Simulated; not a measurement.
# TiSi2: response to strain

Aim: deform TiSi2 (zz strain of -3 %) and compute stress, forces and field gradients with LAPW, PAW and all-electron datasets made for the crystal.

Method: DFT PBE, scalar-relativistic.

## (1) Starting point

Symmetry: Fddd, No. 70, orthorhombic system. Conventional cell: a = 4.773 Å, b = 8.236 Å, c = 8.523 Å, α = 90.00°, β = 90.00°, γ = 90.00°. Around Ti (site symmetry 222) lie 10 Si at 2.54 to 2.75 Å. Around Si (site symmetry 2) lie 5 Ti at 2.54 to 2.75 Å and 5 Si at 2.54 to 2.75 Å.

As a file:

```cif
data_structure
_symmetry_space_group_name_H-M 'P 1'
_symmetry_Int_Tables_number 1
_cell_length_a 5.9261
_cell_length_b 4.8842
_cell_length_c 4.7595
_cell_angle_alpha 75.818
_cell_angle_beta 53.042
_cell_angle_gamma 51.140
_cell_volume 83.76
loop_
_atom_site_label
_atom_site_type_symbol
_atom_site_fract_x
_atom_site_fract_y
_atom_site_fract_z
_atom_site_occupancy
Ti1 Ti 0.75000 0.75000 0.75000 1
Ti2 Ti 0.50000 0.50000 0.50000 1
Si1 Si 0.08300 0.41700 0.08300 1
Si2 Si 0.41700 0.08300 0.41700 1
Si3 Si 0.16700 0.83300 0.16700 1
Si4 Si 0.83300 0.16700 0.83300 1
```

Atoms are numbered in the order of the input: Ti1, Ti2, Si3, Si4, Si5, Si6.

## (2) After the deformation

Space group Fddd before, Fddd after.

## (3) Full-potential LAPW

The input, input.yaml:

```yaml
crystal:
  lattice:
    - [0.0, 4.118, 4.133655]
    - [2.3865, 0.0, 4.133655]
    - [2.3865, 4.118, 0.0]
  atoms:
    - { symbol: Ti, position: [0.75, 0.75, 0.75] }
    - { symbol: Ti, position: [0.5, 0.5, 0.5] }
    - { symbol: Si, position: [0.083, 0.417, 0.083] }
    - { symbol: Si, position: [0.417, 0.083, 0.417] }
    - { symbol: Si, position: [0.167, 0.833, 0.167] }
    - { symbol: Si, position: [0.833, 0.167, 0.833] }
kpoints:
  mp_grid: { grid: [8, 8, 8] }
  band_path:
    path:
      - [0.0, 0.0, 0.0]
      - [0.5, 0.0, 0.5]
      - [1.0, 0.5, 0.5]
      - [0.5, 0.5, 0.0]
      - [0.0, 0.0, 0.0]
      - [0.0, 0.4172921023, 0.4172921023]
      - [1.0, 0.5827078977, 0.5827078977]
      - [1.0, 0.5, 0.5]
      - [0.5, 0.0, 0.5]
    npoints: 5
scf:
  occupations: { method: fermi_dirac, width: 0.08 }
hamiltonian:
  xc: pbe
  pseudopotentials: { kind: all_electron, lapw: { basis_error: 0.0005 } }
output:
  forces: true
  stress: true
  eigenvalues: true
```

Command:

```
dft run input.yaml --threads 2 --pin off --max-ram 6144MiB --backend cpu --events-out ev --progress --plain --runs-dir out
```

What it wrote:

```text
LAPW: plane waves up to 8.486 Å⁻¹, error target 5.0e-4 eV per atom; small_component_spin mean_spin; Si in spheres of 1.129 Å, 12 of its electrons in bands, Dirac shells []; Ti in spheres of 1.354 Å, 12 of its electrons in bands, Dirac shells []
Engine: dft
Pseudopotentials: kind: all_electron
Pseudopotential: Ti, LAPW, valence charge 12, Koelling and Harmon's equation, gaussian nucleus
Pseudopotential: Si, LAPW, valence charge 12, Koelling and Harmon's equation, gaussian nucleus
Functional definition: PBE
  parameter kappa = 0.804
  parameter beta = 0.06672455060314922
  exchange = pbe_x(kappa = kappa, mu = beta*pi^2/3)
  correlation = pbe_c(beta = beta)
Crystal: 6 atoms, lattice volume = 81.248 Å³
Basis set: ecut = 274.34508823919566 eV, 815 PW (Γ), FFT grids on a1−a2, a2, a3, exchange–correlation at level 2
Bands: 44, of which v1, the nominal top of the filled ones, is band 36 counted from 1 (35 counted from 0)
Symmetry: 8 space group operations
Space group: Fddd (ITA 70), of the structure as read, at distance tolerance 4.3e-5 Å
k-points: 95 of 512
Non-local potential: Ti, projectors of the file, none
Non-local potential: Si, projectors of the file, none
Initial density: superposition of atomic densities (chi_scale 0.1, normalization cell, long waves kept (reshape's long-wave potential 0.00 eV rms))
Initial wavefunctions: plane waves of lowest kinetic energy (no species holds an atomic orbital)
Functional: x = pbe(κ = 0.804, μ = 0.2195149727645171), c = pbe(β = 0.06672455060314922)
iter 1 solved again at ethr=1.22e-3 eV; its pass at ethr=1.00e-1 eV (dr2=8.80e-1 eV) is discarded
SCF iter   1: F=—  HF=-78039.423574 eV  |F-HF|=—  |Δ(HF+E_count)|=         —  Δρ=2.98e-2  dr2=8.82e-1  ethr=1.22e-3  ⟨swp⟩=2.0  Hψ=28520  notcnv=0
preconditioner: auto → Kerker (q_TF=auto, 2.674 Å⁻¹)  [metal: Δε(μ)=0.001 eV  Ē_g=7.087 eV  σ=0.080 eV  W_gap=0.00  n_scr=18 (ndim 8)  ℏωp=20.2 eV  f_vac=0.000  D(μ)=1.93/eV (n_scr^D=12)]
SCF iter   2: F=—  HF=-78039.146925 eV  |F-HF|=—  |Δ(HF+E_count)|=   2.77e-1  Δρ=2.13e-2  dr2=6.96e-1  ethr=1.22e-3  ⟨swp⟩=2.1  Hψ=12451  notcnv=0
SCF iter   3: F=—  HF=-78039.021908 eV  |F-HF|=—  |Δ(HF+E_count)|=   1.25e-1  Δρ=1.06e-2  dr2=7.72e-2  ethr=9.66e-4  ⟨swp⟩=2.2  Hψ=12468  notcnv=0
SCF iter   4: F=—  HF=-78038.952372 eV  |F-HF|=—  |Δ(HF+E_count)|=   6.95e-2  Δρ=3.79e-3  dr2=1.52e-2  ethr=1.07e-4  ⟨swp⟩=2.6  Hψ=12484  notcnv=0
iter 5 solved again at ethr=1.91e-7 eV; its pass at ethr=2.11e-5 eV (dr2=1.38e-4 eV) is discarded
SCF iter   5: F=—  HF=-78038.948516 eV  |F-HF|=—  |Δ(HF+E_count)|=         —  Δρ=4.63e-4  dr2=1.37e-4  ethr=1.91e-7  ⟨swp⟩=3.0  Hψ=20852  notcnv=0
the basis was enlarged: its passes take 998.6 KiB over the memory plan, 2 of 2 planned eigensolver slots
SCF iter   6: F=—  HF=-78038.948430 eV  |F-HF|=—  |Δ(HF+E_count)|=   8.58e-5  Δρ=2.04e-4  dr2=3.87e-5  ethr=1.91e-7  ⟨swp⟩=2.0  Hψ=11739  notcnv=0
SCF iter   7: F=—  HF=-78038.948425 eV  |F-HF|=—  |Δ(HF+E_count)|=   5.17e-6  Δρ=4.43e-5  dr2=1.37e-6  ethr=5.37e-8  ⟨swp⟩=2.2  Hψ=11760  notcnv=0
SCF iter   8: F=—  HF=-78038.948425 eV  |F-HF|=—  |Δ(HF+E_count)|=   1.68e-7  Δρ=1.22e-5  dr2=1.62e-7  ethr=1.90e-9  ⟨swp⟩=2.1  Hψ=11745  notcnv=0
SCF iter   9: F=-78038.948425 eV  HF=-78038.948425 eV  |F-HF|=1.62e-9  |Δ(HF+E_count)|=   6.42e-8  Δρ=1.98e-6  dr2=2.62e-9  ethr=2.26e-10  ⟨swp⟩=2.2  Hψ=11775  notcnv=0
SCF 1 converged in 9 iterations: F = -78038.948425 eV  dr2 = 2.62e-9
NSCF: frozen V_eff on 41 k-points
SCF converged after 9 iterations
Free energy (F): -78038.948425 eV
Harris-Foulkes:  -78038.948425 eV  (|F-HF|=1.62e-9)
Internal energy: -78038.906050 eV  (E = F + TS)
E sigma→0 (E₀):  -78038.927237 eV
Entropy (-TS):   -0.042375 eV (-7.062 meV/atom)
Fermi energy:    14.478387 eV
--- Per-component energies (eV) ---
  E_band       = -2903.975373
  E_kinetic    = 78586.904774
  E_xc         = -4578.713243
  E_electrostatic = -152047.097582  (all electrons and nuclei)
  E_smearing   = -0.042375  (= −TS)
  E_closure    = 0.000000  (closes the sum)
  E_atoms      = -78000.669633  (free atoms, spherical and without spin; not in F)
  Σ components = -78038.948425   (vs F -78038.948425, Δ=0.00e0)
  Basis errors (estimates in eV, not in F): energy 1.6e-4 per atom: plane waves 1.4e-4 (7.2e-5 summed), levels above the bands 4.3e-24, relativity 6.1e-9, radial functions 2.1e-5, core shells 1.8e-7; eigenvalues (radial functions only) 7.8e-7; not estimated: angular momenta, meshes, grids; target (lapw.basis_error) 5.0e-4; muffin-tin radii Si 1.129 Å, Ti 1.354 Å
--- Forces (eV/Å), atoms counted from 1 ---
  atom   1  Ti     0.00000000     0.00000000     0.00000000
  atom   2  Ti     0.00000000     0.00000000     0.00000000
  atom   3  Si     0.00000000     0.16972006     0.00000000
  atom   4  Si     0.00000000    -0.16972006     0.00000000
  atom   5  Si     0.00000000    -0.16972006     0.00000000
  atom   6  Si     0.00000000     0.16972006     0.00000000
  max |Σ_I F_I| component: 2.78e-17 eV/Å
--- Stress (GPa, compression-positive) ---
        5.747951       0.000000       0.000000
        0.000000       2.701693       0.000000
        0.000000       0.000000      16.857955
  P = ⅓ Tr σ = 8.4359 GPa (84.359 kbar)
--- Band table (eV; the first three rows and the last of 95) ---
  k-point 0: bands = ["-119.3779", "-119.3774", "-119.3762", "-119.3757", "-75.4398", "-75.4379", "-75.4339", "-75.4335", "-75.4312", "-75.4308", "-75.4283", "-75.4263", "-75.3871", "-75.3855", "-75.3855", "-75.3846", "-41.6128", "-41.5782", "-18.0212", "-18.0171", "-17.9412", "-17.9231", "-17.8852", "-17.8763", "1.7219", "7.7625", "8.5832", "9.0705", "9.5949", "10.5968", "10.5980", "12.0911", "12.3038", "12.3807", "12.6407", "12.8677", "13.5278", "16.6714", "17.6632", "17.9411", "18.1437", "18.1963", "18.2300", "18.4935"]
  k-point 1: bands = ["-119.3779", "-119.3774", "-119.3762", "-119.3758", "-75.4395", "-75.4379", "-75.4337", "-75.4335", "-75.4314", "-75.4308", "-75.4282", "-75.4265", "-75.3870", "-75.3856", "-75.3854", "-75.3847", "-41.6118", "-41.5792", "-18.0218", "-18.0157", "-17.9444", "-17.9227", "-17.8856", "-17.8767", "1.8903", "7.5158", "7.9912", "8.8826", "9.8680", "10.6716", "10.9862", "11.8008", "12.2380", "12.3876", "12.9467", "13.2599", "13.5083", "16.4954", "17.5863", "17.6719", "17.9705", "18.1489", "18.2827", "18.3836"]
  k-point 2: bands = ["-119.3778", "-119.3773", "-119.3763", "-119.3759", "-75.4391", "-75.4375", "-75.4336", "-75.4332", "-75.4318", "-75.4309", "-75.4284", "-75.4270", "-75.3868", "-75.3858", "-75.3854", "-75.3848", "-41.6090", "-41.5818", "-18.0262", "-18.0092", "-17.9542", "-17.9201", "-17.8887", "-17.8751", "2.3798", "6.8564", "7.0684", "8.8405", "9.6840", "10.4935", "11.4256", "11.7344", "12.6574", "13.0025", "13.2241", "13.3831", "14.1388", "16.0260", "17.2548", "17.3852", "17.5625", "17.6392", "18.4850", "18.6800"]
  k-point 94: bands = ["-119.3771", "-119.3771", "-119.3766", "-119.3766", "-75.4359", "-75.4359", "-75.4334", "-75.4334", "-75.4317", "-75.4317", "-75.4295", "-75.4295", "-75.3864", "-75.3864", "-75.3852", "-75.3852", "-41.5953", "-41.5953", "-17.9956", "-17.9956", "-17.9535", "-17.9535", "-17.8909", "-17.8909", "3.7804", "3.7804", "9.3876", "9.3876", "9.4148", "9.4148", "11.5130", "11.5130", "12.7718", "12.7718", "13.4076", "13.4076", "15.5844", "15.5844", "17.8006", "17.8006", "18.0603", "18.0603", "18.2497", "18.2497"]
```

Wall time 37 s (2 threads of Intel Xeon Platinum 8488C (Sapphire Rapids), shared host); peak memory 0.92 GiB.

Read from it: pressure 8.44 GPa; no gap; largest force 0.170 eV/Å.

## (4) PAW on the default files

The input, input.yaml:

```yaml
crystal:
  lattice:
    - [0.0, 4.118, 4.133655]
    - [2.3865, 0.0, 4.133655]
    - [2.3865, 4.118, 0.0]
  atoms:
    - { symbol: Ti, position: [0.75, 0.75, 0.75] }
    - { symbol: Ti, position: [0.5, 0.5, 0.5] }
    - { symbol: Si, position: [0.083, 0.417, 0.083] }
    - { symbol: Si, position: [0.417, 0.083, 0.417] }
    - { symbol: Si, position: [0.167, 0.833, 0.167] }
    - { symbol: Si, position: [0.833, 0.167, 0.833] }
kpoints:
  mp_grid: { grid: [8, 8, 8] }
scf:
  occupations: { method: fermi_dirac, width: 0.08 }
hamiltonian:
  xc: pbe
  pseudopotentials: { kind: paw }
output:
  forces: true
  stress: true
  eigenvalues: true
  efg: { contact_densities: true }
```

Command:

```
dft run input.yaml --threads 2 --pin off --max-ram 6144MiB --backend cpu --events-out ev --progress --plain --runs-dir out
```

What it wrote:

```text
[... 1 set-up line as earlier in the session ...]
Pseudopotentials: kind: paw
Pseudopotential: Ti, paw, valence charge 12, recommended cutoff 420 eV (normal)
Pseudopotential: Si, paw, valence charge 4, recommended cutoff 420 eV (normal)
[... 5 set-up lines as earlier in the session ...]
Crystal: 6 atoms, lattice volume = 81.248 Å³
Basis set: ecut = 420 eV, 1559 PW (Γ), exchange–correlation on 80×64×64 points (8 copies of the dense FFT grid, shifted against one another)
Bands: 26, of which v1, the nominal top of the filled ones, is band 20 counted from 1 (19 counted from 0)
[... 2 set-up lines as earlier in the session ...]
k-points: 95 of 512
Non-local potential: Ti, projectors of the file, l = 0: 3, l = 1: 2, l = 2: 3, l = 3: 1
Non-local potential: Si, projectors of the file, l = 0: 2, l = 1: 2, l = 2: 2
PAW form: soft (Blöchl's): semilocal exchange-correlation on the pseudo side does not see the compensation charge
PAW one-centre angular grid: Ti, 590 points (default); XC on 64 Gauss nodes
PAW one-centre angular grid: Si, 110 points (default); XC on 64 Gauss nodes
Initial density: superposition of atomic densities (neutral atoms: chi_scale 0, normalization atom), corrected by the library's trained network
Initial wavefunctions: pseudopotential atomic-orbital guess
[... 1 set-up line as earlier in the session ...]
SCF iter   1: F=—  HF=-7545.787318 eV  |F-HF|=—  |Δ(HF+E_count)|=         —  Δρ=4.09e-3  dr2=1.91e-2  ethr=1.77e-3  ⟨swp⟩=6.1  Hψ=12353  notcnv=0  defer=4
preconditioner: auto → Kerker (q_TF=auto, 2.424 Å⁻¹)  [metal: Δε(μ)=0.001 eV  Ē_g=6.555 eV  σ=0.080 eV  W_gap=0.00  n_scr=16 (ndim 8)  ℏωp=20.2 eV  f_vac=0.000  D(μ)=2.05/eV (n_scr^D=12)]
SCF iter   2: F=—  HF=-7545.785312 eV  |F-HF|=—  |Δ(HF+E_count)|=   2.01e-3  Δρ=2.02e-3  dr2=4.03e-3  ethr=4.78e-5  ⟨swp⟩=1.3  Hψ=3259  notcnv=0
SCF iter   3: F=—  HF=-7545.784943 eV  |F-HF|=—  |Δ(HF+E_count)|=   3.69e-4  Δρ=5.37e-4  dr2=3.11e-4  ethr=1.01e-5  ⟨swp⟩=2.7  Hψ=3561  notcnv=0
SCF iter   4: F=—  HF=-7545.784890 eV  |F-HF|=—  |Δ(HF+E_count)|=   5.30e-5  Δρ=9.08e-5  dr2=6.13e-6  ethr=7.76e-7  ⟨swp⟩=2.0  Hψ=3404  notcnv=0
SCF iter   5: F=—  HF=-7545.784901 eV  |F-HF|=—  |Δ(HF+E_count)|=   1.03e-5  Δρ=1.63e-5  dr2=1.31e-7  ethr=1.53e-8  ⟨swp⟩=2.0  Hψ=3517  notcnv=0
SCF iter   6: F=-7545.784901 eV  HF=-7545.784901 eV  |F-HF|=4.48e-9  |Δ(HF+E_count)|=   2.82e-8  Δρ=2.48e-6  dr2=6.01e-9  ethr=2.50e-10  ⟨swp⟩=5.4  Hψ=9419  notcnv=0
SCF 1 converged in 6 iterations: F = -7545.784901 eV  dr2 = 6.01e-9
SCF converged after 6 iterations
Free energy (F): -7545.784901 eV
Harris-Foulkes:  -7545.784901 eV  (|F-HF|=4.48e-9)
Internal energy: -7545.742518 eV  (E = F + TS)
E sigma→0 (E₀):  -7545.763709 eV
Entropy (-TS):   -0.042383 eV (-7.064 meV/atom)
Fermi energy:    13.084981 eV
--- Per-component energies (eV) ---
  E_band       = -194.605367
  E_kinetic    = 725.519982
  E_local      = -2001.032587  (includes V_loc(G=0)·N_el)
  E_nonlocal   = 118.103162
  E_hartree    = 880.107313
  E_xc         = -425.710537
  E_vxc        = -444.456032  (∫ρ·V_xc dr)
  E_paw        = -4146.891999  (= ΣΔE_a)
  E_vpaw       = -352.950848  (= ΣTr[D̂ρ^β])
  E_aug_tail   = 0.000222  (compensation charges beyond the density's cutoff)
  E_ewald      = -2695.838073
  E_smearing   = -0.042383  (= −TS)
  E_closure    = 0.000000  (closes the sum)
  Σ components = -7545.784901   (vs F -7545.784901, Δ=0.00e0)
--- Forces (eV/Å), atoms counted from 1 ---
  atom   1  Ti     0.00000000     0.00000000     0.00000000
  atom   2  Ti     0.00000000     0.00000000     0.00000000
  atom   3  Si     0.00000000     0.16962678     0.00000000
  atom   4  Si     0.00000000    -0.16962678     0.00000000
  atom   5  Si     0.00000000    -0.16962678     0.00000000
  atom   6  Si     0.00000000     0.16962678    -0.00000000
  max |Σ_I F_I| component: 0.00e0 eV/Å
--- Stress (GPa, compression-positive) ---
        5.749714       0.000000       0.000000
        0.000000       2.718931       0.000000
        0.000000       0.000000      16.870707
  P = ⅓ Tr σ = 8.4465 GPa (84.465 kbar)
--- PAW observables at the nuclei: V_zz in 10²¹ V/m², potentials from the cell's mean, atoms counted from 1 ---
  atom   1  Ti V_zz =    -2.374228   η = 0.7040   by run symmetry: allowed
            electrostatic potential = -2532.563824 V   contact ρ = 56782.567769 e/Å³
  atom   2  Ti V_zz =    -2.374228   η = 0.7040   by run symmetry: allowed
            electrostatic potential = -2532.563824 V   contact ρ = 56782.567769 e/Å³
  atom   3  Si V_zz =    -3.967720   η = 0.1145   by run symmetry: allowed
            electrostatic potential = -1365.322137 V   contact ρ = 12812.630713 e/Å³
  atom   4  Si V_zz =    -3.967720   η = 0.1145   by run symmetry: allowed
            electrostatic potential = -1365.322137 V   contact ρ = 12812.630713 e/Å³
  atom   5  Si V_zz =    -3.967720   η = 0.1145   by run symmetry: allowed
            electrostatic potential = -1365.322137 V   contact ρ = 12812.630713 e/Å³
  atom   6  Si V_zz =    -3.967720   η = 0.1145   by run symmetry: allowed
            electrostatic potential = -1365.322137 V   contact ρ = 12812.630713 e/Å³
--- Band table (eV; the first three rows and the last of 95) ---
  k-point 0: bands = ["-43.0030", "-42.9685", "-19.4113", "-19.4067", "-19.3306", "-19.3125", "-19.2752", "-19.2657", "0.3288", "6.3723", "7.1912", "7.6780", "8.2009", "9.2050", "9.2073", "10.6996", "10.9105", "10.9874", "11.2481", "11.4755", "12.1344", "15.2784", "16.2693", "16.5490", "16.7513", "16.8002"]
  k-point 1: bands = ["-43.0020", "-42.9694", "-19.4118", "-19.4054", "-19.3339", "-19.3121", "-19.2755", "-19.2661", "0.4973", "6.1252", "6.5990", "7.4912", "8.4748", "9.2795", "9.5946", "10.4080", "10.8462", "10.9944", "11.5544", "11.8668", "12.1149", "15.1023", "16.1937", "16.2791", "16.5786", "16.7566"]
  k-point 2: bands = ["-42.9992", "-42.9720", "-19.4160", "-19.3989", "-19.3437", "-19.3095", "-19.2785", "-19.2647", "0.9870", "5.4643", "5.6774", "7.4498", "8.2912", "9.1007", "10.0330", "10.3423", "11.2650", "11.6091", "11.8313", "11.9904", "12.7454", "14.6328", "15.8620", "15.9924", "16.1700", "16.2469"]
  k-point 94: bands = ["-42.9855", "-42.9855", "-19.3854", "-19.3854", "-19.3430", "-19.3430", "-19.2805", "-19.2805", "2.3881", "2.3881", "7.9956", "7.9956", "8.0231", "8.0231", "10.1212", "10.1212", "11.3793", "11.3793", "12.0145", "12.0145", "14.1905", "14.1905", "16.4078", "16.4078", "16.6682", "16.6682"]
```

Wall time 4.6 s (2 threads of Intel Xeon Platinum 8488C (Sapphire Rapids), shared host); peak memory 0.54 GiB.

In short: pressure 8.45 GPa; no gap; largest force 0.170 eV/Å; Vzz Ti1 -2.37 (η = 0.70), Si3 -3.97 (η = 0.11) (10²¹ V/m²).

[end of part 1 of 2]
